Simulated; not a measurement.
# CH₆CuNO: one molecule under many settings

Aim: run CH₆CuNO under a spread of inputs, and see what each costs and gives.

The runs use an electronic-structure code, Gaussian basis; the settings change from run to run.

### Step 1. The relaxed structure

The structure was relaxed beforehand with PBE0-D4 in a triple-zeta def2 set.

SMILES `C[O][Cu-][NH3+]`, 10 atoms, charge 0, spin multiplicity 1.

Atoms are counted from 1 here; the program's logs count them from 0.

Bond lengths: C1–O2 1.384 Å, C1–H5 1.105 Å, C1–H6 1.105 Å, C1–H7 1.102 Å, O2–Cu3 1.784 Å, Cu3–N4 1.921 Å, N4–H8 1.015 Å, N4–H9 1.015 Å, N4–H10 1.016 Å. Angles: O2–C1–H5 113.8°, O2–C1–H6 113.8°, O2–C1–H7 109.7°, H5–C1–H6 106.4°, H5–C1–H7 106.3°, H6–C1–H7 106.3°, C1–O2–Cu3 123.9°, O2–Cu3–N4 175.6°, Cu3–N4–H8 111.6°, Cu3–N4–H9 111.3°, Cu3–N4–H10 111.2°, H8–N4–H9 107.6°, H8–N4–H10 107.5°, H9–N4–H10 107.5°.

As a file:

```
C    -0.37331    1.75911   -1.35834
O     0.66562    1.06446   -0.76452
Cu    0.43811   -0.35161    0.29599
N     0.33840   -1.88338    1.45161
H    -0.98229    1.14714   -2.04794
H    -1.07779    2.21108   -0.63703
H     0.03081    2.59082   -1.95816
H     0.09477   -1.61956    2.40121
H    -0.36114   -2.54396    1.12783
H     1.22683   -2.37408    1.48935
```

### Step 2. wB97X-V/def2-TZVPP

This run has a grid of angular degree 11.

in.yaml reads:

```yaml
crystal:
  periodic: [false, false, false]
  atoms:
    - {symbol: C, position_ang: [-0.373307, 1.759109, -1.358342]}
    - {symbol: O, position_ang: [0.665616, 1.064460, -0.764519]}
    - {symbol: Cu, position_ang: [0.438106, -0.351607, 0.295987]}
    - {symbol: N, position_ang: [0.338400, -1.883379, 1.451608]}
    - {symbol: H, position_ang: [-0.982294, 1.147140, -2.047943]}
    - {symbol: H, position_ang: [-1.077788, 2.211076, -0.637026]}
    - {symbol: H, position_ang: [0.030814, 2.590815, -1.958157]}
    - {symbol: H, position_ang: [0.094766, -1.619562, 2.401213]}
    - {symbol: H, position_ang: [-0.361141, -2.543964, 1.127835]}
    - {symbol: H, position_ang: [1.226827, -2.374079, 1.489355]}
basis:
  gaussian: {orbitals: def2-TZVPP, final_grid: {core_spheres: 5, valence_spheres: 4, degree: 11}}
hamiltonian: {xc: {name: wB97X-V}}
output: {forces: true}
```

Command:

```sh
dft run in.yaml --threads 2 --pin off --events-out ev --progress --plain --max-ram 32768MiB --backend cpu
```

Log:

```text
Functional definition: wB97X-V
  name "wB97X-V"
  cite "Mardirossian & Head-Gordon, Phys. Chem. Chem. Phys. 16, 9904 (2014) doi:10.1039/C3CP54374A"
  cite "Becke, J. Chem. Phys. 107, 8554 (1997) doi:10.1063/1.475007"
  cite "Vydrov & Van Voorhis, J. Chem. Phys. 133, 244103 (2010) doi:10.1063/1.3521275"
  parameter omega = 0.3/bohr
  parameter cx = 0.167
  parameter cx1 = 0.603
  parameter cx2 = 1.194
  parameter css0 = 0.556
  parameter css1 = -0.257
  parameter cos0 = 1.219
  parameter cos1 = -1.850
  parameter b = 6.0
  parameter c = 0.01
  exchange = spin_sum(e_x_unif_sr(omega)*poly(b97_u_x, 1 - cx, cx1, cx2)) + cx*exact_x_sr(omega) + exact_x_lr(omega)
  correlation = spin_sum(e_c_pw_same_spin*poly(b97_u_same, css0, css1))
      + integral(e_c_pw_opposite_spin*poly(b97_u_opposite, cos0, cos1)) + vv10(b, c)
1400 factors; their error is unknown
287 factors; integrals over basis functions are off by at most 1.2e-5 eV
mean field evaluation 1: about -49300.7975 eV, gradient 7.8e1 eV
mean field evaluation 2: about -49273.1587 eV, gradient 2.1e2 eV
mean field evaluation 4: about -49309.6377 eV, gradient 9.9e0 eV
mean field evaluation 8: about -49309.7448 eV, gradient 9.5e-1 eV
mean field evaluation 16: about -49309.7566 eV, gradient 5.4e-4 eV
mean field -49309.75662195 eV, -1812.1001325034 hartree, gradient 2.5e-5 eV, S^2 0.000000; 0 other end points of the search recorded, 0 dependent functions left out
the calculation of the forces begins
reference -49309.75661984 eV, -1812.1001324256 hartree; 28, 28 occupied and 213, 213 virtual orbitals, 1400 factors
Total energy: -49309.75661984 eV, -1812.1001324256 hartree
Atom 0 at    -0.373307     1.759109    -1.358342 Å, force    -0.276864     0.246951    -0.198094 eV/Å
Atom 1 at     0.665616     1.064460    -0.764519 Å, force     0.145611    -0.144411     0.100864 eV/Å
Atom 2 at     0.438106    -0.351607     0.295987 Å, force     0.067166     0.007457    -0.013358 eV/Å
Atom 3 at     0.338400    -1.883379     1.451608 Å, force     0.007616    -0.087033     0.123935 eV/Å
Atom 4 at    -0.982294     1.147140    -2.047943 Å, force     0.015963    -0.002002     0.017595 eV/Å
Atom 5 at    -1.077788     2.211076    -0.637026 Å, force     0.022803    -0.011779     0.002275 eV/Å
Atom 6 at     0.030814     2.590815    -1.958157 Å, force     0.030957    -0.014295     0.010355 eV/Å
Atom 7 at     0.094766    -1.619562     2.401213 Å, force     0.013356    -0.030187    -0.031701 eV/Å
Atom 8 at    -0.361141    -2.543964     1.127835 Å, force     0.003035     0.012725    -0.024562 eV/Å
Atom 9 at     1.226827    -2.374079     1.489355 Å, force    -0.029643     0.022574     0.012693 eV/Å
Dipole moment:    -0.208488    -1.310686     0.980340 e Å
```

It took 18 s on 2 threads, shared host; peak memory 0.77 GiB.

Largest force 0.421 eV/Å, dipole 7.93 D.

### Step 3. RPA/def2-SVPD

This run has coordinates scaled by 1.12, relativity set to none, high accuracy.

in.yaml reads:

```yaml
crystal:
  periodic: [false, false, false]
  atoms:
    - {symbol: C, position_ang: [-0.418104, 1.970203, -1.521343]}
    - {symbol: O, position_ang: [0.745490, 1.192196, -0.856261]}
    - {symbol: Cu, position_ang: [0.490679, -0.393800, 0.331505]}
    - {symbol: N, position_ang: [0.379008, -2.109385, 1.625801]}
    - {symbol: H, position_ang: [-1.100170, 1.284797, -2.293696]}
    - {symbol: H, position_ang: [-1.207122, 2.476405, -0.713470]}
    - {symbol: H, position_ang: [0.034512, 2.901713, -2.193136]}
    - {symbol: H, position_ang: [0.106138, -1.813910, 2.689358]}
    - {symbol: H, position_ang: [-0.404478, -2.849239, 1.263175]}
    - {symbol: H, position_ang: [1.374046, -2.658968, 1.668078]}
basis:
  gaussian: {orbitals: def2-SVPD}
hamiltonian: {xc: {name: HF}, pseudopotentials: {relativity: none}}
correlation: {method: rpa}
accuracy: high
```

Launched as before.

Log:

```text
Functional definition: HF
  name "HF"
  cite "Fock, Z. Phys. 61, 126 (1930) doi:10.1007/BF01340294"
  parent pbe
  exchange = exact_x
  correlation = 0
3093 factors; integrals over basis functions are off by at most 4.6e-9 eV
mean field evaluation 1: about -49222.5631 eV, gradient 6.2e1 eV
mean field evaluation 2: about -49222.7080 eV, gradient 6.3e1 eV
mean field evaluation 4: about -49230.0981 eV, gradient 6.9e0 eV
mean field evaluation 8: about -49230.2777 eV, gradient 8.4e-1 eV
mean field evaluation 16: about -49230.2831 eV, gradient 5.3e-6 eV
mean field -49230.28311427 eV, -1809.1795349650 hartree, gradient 5.8e-8 eV, S^2 0.000000; 0 other end points of the search recorded, 0 dependent functions left out
8 core orbitals not correlated: weight in the atoms' cores, before any rotation towards them, 1.000 or more for the frozen orbitals, at most 0.000 for the correlated occupied ones
reference -49230.28311427 eV, -1809.1795349650 hartree; 20, 20 occupied and 117, 117 virtual orbitals, 3093 factors
Total energy: -49258.20610666 eV, -1810.2056860085 hartree
```

Run time: 25 s. Hardware: 2 threads, shared host; peak memory 0.85 GiB.

### Step 4. BLYP/def2-TZVPD

Options: a grid of angular degree 23, D3(BJ) with three-body dispersion, relativity set to scalar.

in.yaml reads:

```yaml
crystal:
  periodic: [false, false, false]
  atoms:
    - {symbol: C, position_ang: [-0.373307, 1.759109, -1.358342]}
    - {symbol: O, position_ang: [0.665616, 1.064460, -0.764519]}
    - {symbol: Cu, position_ang: [0.438106, -0.351607, 0.295987]}
    - {symbol: N, position_ang: [0.338400, -1.883379, 1.451608]}
    - {symbol: H, position_ang: [-0.982294, 1.147140, -2.047943]}
    - {symbol: H, position_ang: [-1.077788, 2.211076, -0.637026]}
    - {symbol: H, position_ang: [0.030814, 2.590815, -1.958157]}
    - {symbol: H, position_ang: [0.094766, -1.619562, 2.401213]}
    - {symbol: H, position_ang: [-0.361141, -2.543964, 1.127835]}
    - {symbol: H, position_ang: [1.226827, -2.374079, 1.489355]}
basis:
  gaussian: {orbitals: def2-TZVPD, final_grid: {core_spheres: 8, valence_spheres: 7, degree: 23}}
hamiltonian: {xc: {name: BLYP}, dispersion: d3bjatm, pseudopotentials: {relativity: scalar}}
output: {forces: true}
```

Launched as before.

Log:

```text
Functional definition: BLYP
  name "BLYP"
  cite "Becke, Phys. Rev. A 38, 3098 (1988) doi:10.1103/PhysRevA.38.3098"
  cite "Lee, Yang & Parr, Phys. Rev. B 37, 785 (1988) doi:10.1103/PhysRevB.37.785"
  parameter beta = 0.0042
  parameter a = 0.04918
  parameter b = 0.132
  parameter c = 0.2533
  parameter d = 0.349
  exchange = b88_x(beta = beta)
  correlation = lyp_c(a = a, b = b, c = c, d = d)
1312 factors; their error is unknown
mean field evaluation 1: about -49612.2186 eV, gradient 1.0e2 eV
mean field evaluation 2: about -49103.3593 eV, gradient 5.9e2 eV
mean field evaluation 4: about -49621.3615 eV, gradient 1.1e2 eV
mean field evaluation 8: about -49631.9739 eV, gradient 4.5e-1 eV
mean field evaluation 16: about -49631.9301 eV, gradient 2.4e-3 eV
mean field -49631.93007003 eV, -1823.9397883431 hartree, gradient 4.0e-5 eV, S^2 0.000000; 0 other end points of the search recorded, 0 dependent functions left out
the calculation of the forces begins
reference -49631.93047898 eV, -1823.9398033719 hartree; 28, 28 occupied and 188, 188 virtual orbitals, 1312 factors
Total energy: -49632.25319249 eV, -1823.9516628745 hartree
Relativity: scalar
Atom 0 at    -0.373307     1.759109    -1.358342 Å, force    -0.741211     0.428840    -0.374056 eV/Å
Atom 1 at     0.665616     1.064460    -0.764519 Å, force     0.813362    -0.489487     0.427122 eV/Å
Atom 2 at     0.438106    -0.351607     0.295987 Å, force    -0.043845     0.018986    -0.020109 eV/Å
Atom 3 at     0.338400    -1.883379     1.451608 Å, force     0.039879     0.296787    -0.217454 eV/Å
Atom 4 at    -0.982294     1.147140    -2.047943 Å, force    -0.083370    -0.095955    -0.103354 eV/Å
Atom 5 at    -1.077788     2.211076    -0.637026 Å, force    -0.097875     0.066836     0.111679 eV/Å
Atom 6 at     0.030814     2.590815    -1.958157 Å, force     0.123082     0.106637    -0.072351 eV/Å
Atom 7 at     0.094766    -1.619562     2.401213 Å, force    -0.103700     0.124532     0.390110 eV/Å
Atom 8 at    -0.361141    -2.543964     1.127835 Å, force    -0.290243    -0.254814    -0.147156 eV/Å
Atom 9 at     1.226827    -2.374079     1.489355 Å, force     0.383922    -0.202363     0.005570 eV/Å
Dipole moment:    -0.189791    -1.176500     0.880199 e Å
```

Wall time 4 s (2 threads, shared host).

Largest force 1.041 eV/Å, dipole 7.12 D.

### Step 5. r2SCANh/cc-pVTZ-DK

This run has charge +1, multiplicity 2, a point charge of 0.50 e beside it, D3(BJ) dispersion, high accuracy.

Edit in.yaml of step 4 so:

```diff
@@ -14,4 +14,6 @@
 basis:
-  gaussian: {orbitals: def2-TZVPD, final_grid: {core_spheres: 8, valence_spheres: 7, degree: 23}}
-hamiltonian: {xc: {name: BLYP}, dispersion: d3bjatm, pseudopotentials: {relativity: scalar}}
-output: {forces: true}
+  gaussian: {orbitals: cc-pVTZ-DK, point_charges: [{charge: 0.50, position_ang: [6.164, 0.633, -0.998]}]}
+total_charge: 1
+magnetization: {spin_polarized: true, initial_magnetization: 1}
+hamiltonian: {xc: {name: r2SCANh}, dispersion: d3bj}
+accuracy: high
```

Launched as before.

Log:

```text
Warning: the engine holds no damping parameters fitted to this dispersion correction and functional, so the run takes those fitted to r2scanh beside the three-body term, which d3bj leaves out (hamiltonian.dispersion, under Limitations)
Functional definition: r2SCANh
  name "r2SCANh"
  cite "Bursch, Neugebauer, Ehlert & Grimme, J. Chem. Phys. 156, 134105 (2022) doi:10.1063/5.0086040"
  cite "Furness, Kaplan, Ning, Perdew & Sun, J. Phys. Chem. Lett. 11, 8208 (2020) doi:10.1021/acs.jpclett.0c02405"
  cite "Furness, Kaplan, Ning, Perdew & Sun, J. Phys. Chem. Lett. 11, 9248 (2020) doi:10.1021/acs.jpclett.0c03077"
  parent r2scan
  parameter a = 0.1
  parameter k0 = 0.174
  parameter k1 = 0.065
  parameter a1 = 4.9479
  exchange = (1 - a)*r2scan_x(k0 = k0, k1 = k1, a1 = a1) + a*exact_x
  correlation = r2scan_c
4305 factors; integrals over basis functions are off by at most 2.4e-8 eV
mean field evaluation 1: about -49669.1946 eV, gradient 1.1e2 eV
mean field evaluation 2: about -48742.6101 eV, gradient 4.1e2 eV
mean field evaluation 4: about -49683.7383 eV, gradient 6.7e1 eV
mean field evaluation 8: about -49688.3274 eV, gradient 5.6e1 eV
mean field evaluation 16: about -49694.9244 eV, gradient 2.5e-8 eV
mean field -49694.92437094 eV, -1826.2547862025 hartree, gradient 5.7e-8 eV, S^2 0.758023; 4 other end points of the search recorded, 0 dependent functions left out
reference -49694.92437555 eV, -1826.2547863717 hartree; 28, 27 occupied and 214, 215 virtual orbitals, 4305 factors
Total energy: -49694.96747648 eV, -1826.2563703020 hartree
Relativity: scalar
```

Wall time 97 s (2 threads, shared host); peak memory 2.2 GiB.

⟨S²⟩ 0.758.

### Step 6. B3LYP/def2-TZVP

This run has charge +1, multiplicity 2, atoms shaken by 0.15 Å, high accuracy.

in.yaml reads:

```yaml
crystal:
  periodic: [false, false, false]
  atoms:
    - {symbol: C, position_ang: [-0.165574, 1.596816, -1.224778]}
    - {symbol: O, position_ang: [0.680766, 0.906540, -0.736137]}
    - {symbol: Cu, position_ang: [0.510369, -0.390620, 0.388882]}
    - {symbol: N, position_ang: [0.430444, -1.963426, 1.367854]}
    - {symbol: H, position_ang: [-0.740338, 1.495593, -2.063088]}
    - {symbol: H, position_ang: [-1.071522, 2.054545, -0.642863]}
    - {symbol: H, position_ang: [-0.053001, 2.543913, -2.066025]}
    - {symbol: H, position_ang: [0.103252, -1.563457, 2.510227]}
    - {symbol: H, position_ang: [-0.533687, -2.787582, 1.212533]}
    - {symbol: H, position_ang: [1.030933, -2.415960, 1.337738]}
basis:
  gaussian: {orbitals: def2-TZVP}
total_charge: 1
magnetization: {spin_polarized: true, initial_magnetization: 1}
hamiltonian: {xc: {name: B3LYP}}
accuracy: high
output: {forces: true}
```

Same command.

Log:

```text
Functional definition: B3LYP
  name "B3LYP"
  cite "Stephens, Devlin, Chabalowski & Frisch, J. Phys. Chem. 98, 11623 (1994) doi:10.1021/j100096a001"
  cite "Becke, Phys. Rev. A 38, 3098 (1988) doi:10.1103/PhysRevA.38.3098"
  cite "Lee, Yang & Parr, Phys. Rev. B 37, 785 (1988) doi:10.1103/PhysRevB.37.785"
  cite "Vosko, Wilk & Nusair, Can. J. Phys. 58, 1200 (1980) doi:10.1139/p80-159"
  parameter a0 = 0.2
  parameter ax = 0.72
  parameter ac = 0.81
  exchange = (1 - a0 - ax)*slater_x + ax*b88_x + a0*exact_x
  correlation = (1 - ac)*vwn_rpa_c + ac*lyp_c
3374 factors; integrals over basis functions are off by at most 6.9e-8 eV
mean field evaluation 1: about -49267.9950 eV, gradient 1.1e2 eV
mean field evaluation 2: about -48195.0805 eV, gradient 4.4e2 eV
mean field evaluation 4: about -49297.1259 eV, gradient 4.2e1 eV
mean field evaluation 8: about -49303.0568 eV, gradient 3.1e0 eV
mean field evaluation 16: about -49303.1241 eV, gradient 1.3e-2 eV
mean field evaluation 32: about -49303.1241 eV, gradient 2.1e-7 eV
mean field -49303.12410758 eV, -1811.8563920957 hartree, gradient 2.9e-8 eV, S^2 0.755600; 2 other end points of the search recorded, 0 dependent functions left out
the calculation of the forces begins
reference -49303.12415356 eV, -1811.8563937855 hartree; 28, 27 occupied and 146, 147 virtual orbitals, 3374 factors
Total energy: -49303.12415356 eV, -1811.8563937855 hartree
Atom 0 at    -0.165574     1.596816    -1.224778 Å, force    -6.253841     7.784131     0.577929 eV/Å
Atom 1 at     0.680766     0.906540    -0.736137 Å, force     4.560988    -1.928543     0.195521 eV/Å
Atom 2 at     0.510369    -0.390620     0.388882 Å, force     0.031818    -1.198385     0.748756 eV/Å
Atom 3 at     0.430444    -1.963426     1.367854 Å, force   -28.641343    14.979935     4.897889 eV/Å
Atom 4 at    -0.740338     1.495593    -2.063088 Å, force    -1.639740    -2.473102    -3.930842 eV/Å
Atom 5 at    -1.071522     2.054545    -0.642863 Å, force     1.603785    -0.796818     0.354955 eV/Å
Atom 6 at    -0.053001     2.543913    -2.066025 Å, force     1.652042    -0.753212     1.261381 eV/Å
Atom 7 at     0.103252    -1.563457     2.510227 Å, force     1.900344    -1.950459    -4.203001 eV/Å
Atom 8 at    -0.533687    -2.787582     1.212533 Å, force     3.641897     3.383249     0.277600 eV/Å
Atom 9 at     1.030933    -2.415960     1.337738 Å, force    23.144049   -17.046796    -0.180189 eV/Å
Dipole moment:    -0.518143    -0.317715     0.176395 e Å
```

Run time: 49 s. Hardware: 2 threads, shared host; peak memory 1.2 GiB.

Largest force 32.691 eV/Å, ⟨S²⟩ 0.756.

### Step 7. PBE0-DH/x2c-TZVPPall

Set apart from the defaults: multiplicity 3, atoms shaken by 0.08 Å, density fitting with def2-universal-jkfit, high accuracy.

in.yaml reads:

```yaml
crystal:
  periodic: [false, false, false]
  atoms:
    - {symbol: C, position_ang: [-0.425766, 1.831758, -1.304966]}
    - {symbol: O, position_ang: [0.674956, 0.996023, -0.866585]}
    - {symbol: Cu, position_ang: [0.445668, -0.475633, 0.266085]}
    - {symbol: N, position_ang: [0.473251, -1.949580, 1.517490]}
    - {symbol: H, position_ang: [-0.980606, 1.077873, -2.010733]}
    - {symbol: H, position_ang: [-1.134387, 2.191293, -0.705047]}
    - {symbol: H, position_ang: [0.101526, 2.553258, -2.198077]}
    - {symbol: H, position_ang: [0.159101, -1.511587, 2.581991]}
    - {symbol: H, position_ang: [-0.303714, -2.481051, 1.084197]}
    - {symbol: H, position_ang: [1.303009, -2.239377, 1.389497]}
basis:
  gaussian: {orbitals: x2c-TZVPPall, fitting: {mean_field: def2-universal-jkfit}}
magnetization: {spin_polarized: true, initial_magnetization: 2}
hamiltonian: {xc: {name: PBE0-DH}}
accuracy: high
output: {forces: true}
```

The command is unchanged.

Log:

```text
Functional definition: PBE0-DH
  name "PBE0-DH"
  cite "Brémond & Adamo, J. Chem. Phys. 135, 024106 (2011) doi:10.1063/1.3604569"
  cite "Perdew, Burke & Ernzerhof, Phys. Rev. Lett. 77, 3865 (1996) doi:10.1103/PhysRevLett.77.3865"
  parameter a = 1/2
  parameter c = 1/8
  exchange = (1 - a)*pbe_x + a*exact_x
  correlation = (1 - c)*pbe_c + c*(mp2_os + mp2_ss)
601 factors; integrals over basis functions are off by at most 1.0e0 eV
mean field evaluation 1: about -49672.5592 eV, gradient 5.1e1 eV
mean field evaluation 2: about -49672.5583 eV, gradient 5.1e1 eV
mean field evaluation 4: about -49678.5668 eV, gradient 2.9e1 eV
mean field evaluation 8: about -49681.1597 eV, gradient 1.7e0 eV
mean field evaluation 16: about -49681.3623 eV, gradient 3.3e0 eV
mean field evaluation 32: about -49681.2027 eV, gradient 8.0e0 eV
mean field evaluation 64: about -49681.4156 eV, gradient 4.5e-1 eV
mean field -49681.46729051 eV, -1825.7602476182 hartree, gradient 1.6e-8 eV, S^2 2.005504; 8 other end points of the search recorded, 0 dependent functions left out
8 core orbitals not correlated: weight in the atoms' cores, before any rotation towards them, 1.000 or more for the frozen orbitals, at most 0.000 for the correlated occupied ones
reference -49681.46729313 eV, -1825.7602477144 hartree; 21, 19 occupied and 212, 214 virtual orbitals, 601 factors
second order -46.67277768 eV of doubles, -0.00000000 eV of singles
the calculation of the forces begins
Total energy: -49687.30139034 eV, -1825.9746468324 hartree
Relativity: scalar
Atom 0 at    -0.425766     1.831758    -1.304966 Å, force     4.910440    -3.845764    -7.625932 eV/Å
Atom 1 at     0.674956     0.996023    -0.866585 Å, force    -1.325738     0.462246     1.764934 eV/Å
Atom 2 at     0.445668    -0.475633     0.266085 Å, force    -0.292553     2.194292    -2.278966 eV/Å
Atom 3 at     0.473251    -1.949580     1.517490 Å, force    -9.698880     4.589203     4.095033 eV/Å
Atom 4 at    -0.980606     1.077873    -2.010733 Å, force     0.331305     1.493981     0.998943 eV/Å
Atom 5 at    -1.134387     2.191293    -0.705047 Å, force    -2.039887     2.016790     3.008607 eV/Å
Atom 6 at     0.101526     2.553258    -2.198077 Å, force    -1.857488    -1.329817     3.063998 eV/Å
Atom 7 at     0.159101    -1.511587     2.581991 Å, force     1.337865    -1.917114    -3.228420 eV/Å
Atom 8 at    -0.303714    -2.481051     1.084197 Å, force     0.875948    -0.101723     0.649218 eV/Å
Atom 9 at     1.303009    -2.239377     1.389497 Å, force     7.758988    -3.562095    -0.447415 eV/Å
Dipole moment:    -0.146297    -0.505424     0.547923 e Å
```

Wall time 3 min (2 threads, shared host); peak memory 1.1 GiB.

Largest force 11.485 eV/Å, dipole 3.65 D, ⟨S²⟩ 2.006.

(Continued in part 2 of 2.)
